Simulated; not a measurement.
**KP: a trial structure relaxed**

Aim: relax KP from this start, structure listed in a database for this formula (P2_12_12_1, No. 19), and see where it ends.

Method: DFT PBE, scalar-relativistic, plane waves, PAW.

## 1. The starting structure

Symmetry: P2_12_12_1, No. 19, orthorhombic system. Conventional cell: a = 6.028 Å, b = 6.541 Å, c = 11.354 Å, α = 90.00°, β = 90.00°, γ = 90.00°. K (site symmetry 1) is surrounded by 7 P at 3.22 to 3.73 Å and 2 K at 3.45 to 3.71 Å. K (site symmetry 1) has 5 P at 3.18 to 3.31 Å and 1 K at 3.45 Å as nearest neighbours. Around P (site symmetry 1) lie 2 P at 2.24 to 2.26 Å and 4 K at 3.22 to 3.31 Å. Around P (site symmetry 1) lie 2 P at 2.24 to 2.26 Å and 5 K at 3.18 to 3.31 Å.

As a file:

```cif
data_structure
_symmetry_space_group_name_H-M 'P2_12_12_1'
_symmetry_Int_Tables_number 19
_cell_length_a 6.0281
_cell_length_b 6.5411
_cell_length_c 11.3536
_cell_angle_alpha 90.000
_cell_angle_beta 90.000
_cell_angle_gamma 90.000
_cell_volume 447.68
loop_
_atom_site_label
_atom_site_type_symbol
_atom_site_symmetry_multiplicity
_atom_site_Wyckoff_symbol
_atom_site_fract_x
_atom_site_fract_y
_atom_site_fract_z
_atom_site_occupancy
K1 K 4 a 0.39897 0.38223 0.91530 1
K2 K 4 a 0.66654 0.64687 0.21795 1
P1 P 4 a 0.16697 0.68736 0.10104 1
P2 P 4 a 0.90627 0.58225 0.97095 1
```

## 2. Probe: one point at the start

Input file input.yaml:

```yaml
crystal:
  lattice:
    - [6.02809154, 0.0, 0.0]
    - [0.0, 6.54114017, 0.0]
    - [0.0, 0.0, 11.3536189]
  atoms:
    - { symbol: K, position: [0.39897447, 0.38223304, 0.91530262] }
    - { symbol: K, position: [0.89897447, 0.11776696, 0.08469738] }
    - { symbol: K, position: [0.60102553, 0.88223304, 0.58469738] }
    - { symbol: K, position: [0.10102553, 0.61776696, 0.41530262] }
    - { symbol: K, position: [0.66653845, 0.64686774, 0.21795346] }
    - { symbol: K, position: [0.16653845, 0.85313226, 0.78204654] }
    - { symbol: K, position: [0.33346155, 0.14686774, 0.28204654] }
    - { symbol: K, position: [0.83346155, 0.35313226, 0.71795346] }
    - { symbol: P, position: [0.16697426, 0.68735871, 0.10104444] }
    - { symbol: P, position: [0.66697426, 0.81264129, 0.89895556] }
    - { symbol: P, position: [0.83302574, 0.18735871, 0.39895556] }
    - { symbol: P, position: [0.33302574, 0.31264129, 0.60104444] }
    - { symbol: P, position: [0.90627434, 0.58225368, 0.97094829] }
    - { symbol: P, position: [0.40627434, 0.91774632, 0.02905171] }
    - { symbol: P, position: [0.09372566, 0.08225368, 0.52905171] }
    - { symbol: P, position: [0.59372566, 0.41774632, 0.47094829] }
basis:
  ecutwfc: 420
kpoints:
  mp_grid: { grid: [4, 4, 2] }
hamiltonian:
  xc: pbe
scf:
  occupations: { method: gaussian, width: 0.1 }
  lower_state_search: "off"
output:
  forces: true
  stress: true
  eigenvalues: true
```

Started as:

```bash
dft run input.yaml --threads 1 --pin off --max-ram 2560MiB --backend cpu --events-out ev --progress --plain --runs-dir out
```

Output, shortened:

```text
[...]
SCF converged after 7 iterations
Free energy (F): -18354.735891 eV
[...]
E sigma→0 (E₀):  -18354.735891 eV
Fermi energy:    5.834641 eV
[...]
--- Forces (eV/Å), atoms counted from 1 ---
  atom   1  K     -0.01745075    -0.01545059     0.01631735
  atom   2  K     -0.01745075     0.01545059    -0.01631735
  atom   3  K      0.01745075    -0.01545059    -0.01631735
  atom   4  K      0.01745075     0.01545059     0.01631735
  atom   5  K     -0.01557093     0.00328238    -0.00255374
  atom   6  K     -0.01557093    -0.00328238     0.00255374
  atom   7  K      0.01557093     0.00328238     0.00255374
  atom   8  K      0.01557093    -0.00328238    -0.00255374
[...]
--- Stress (GPa, compression-positive) ---
        1.085501       0.000000       0.000000
        0.000000       0.800910       0.000000
        0.000000       0.000000       0.711559
  P = ⅓ Tr σ = 0.8660 GPa (8.660 kbar)
--- Band table (eV; the first three rows and the last of 18) ---
[...]
```

It took 49 s on 1 thread of Arm Neoverse V1, shared host; peak memory 0.72 GiB.

From the probe: pressure 0.9 GPa, largest force 0.19 eV/Å, gap on this mesh 1.09 eV. By this gap the next run takes a mesh of 6×4×4 and a smearing of 0.02 eV.

[end of part 1 of 2]
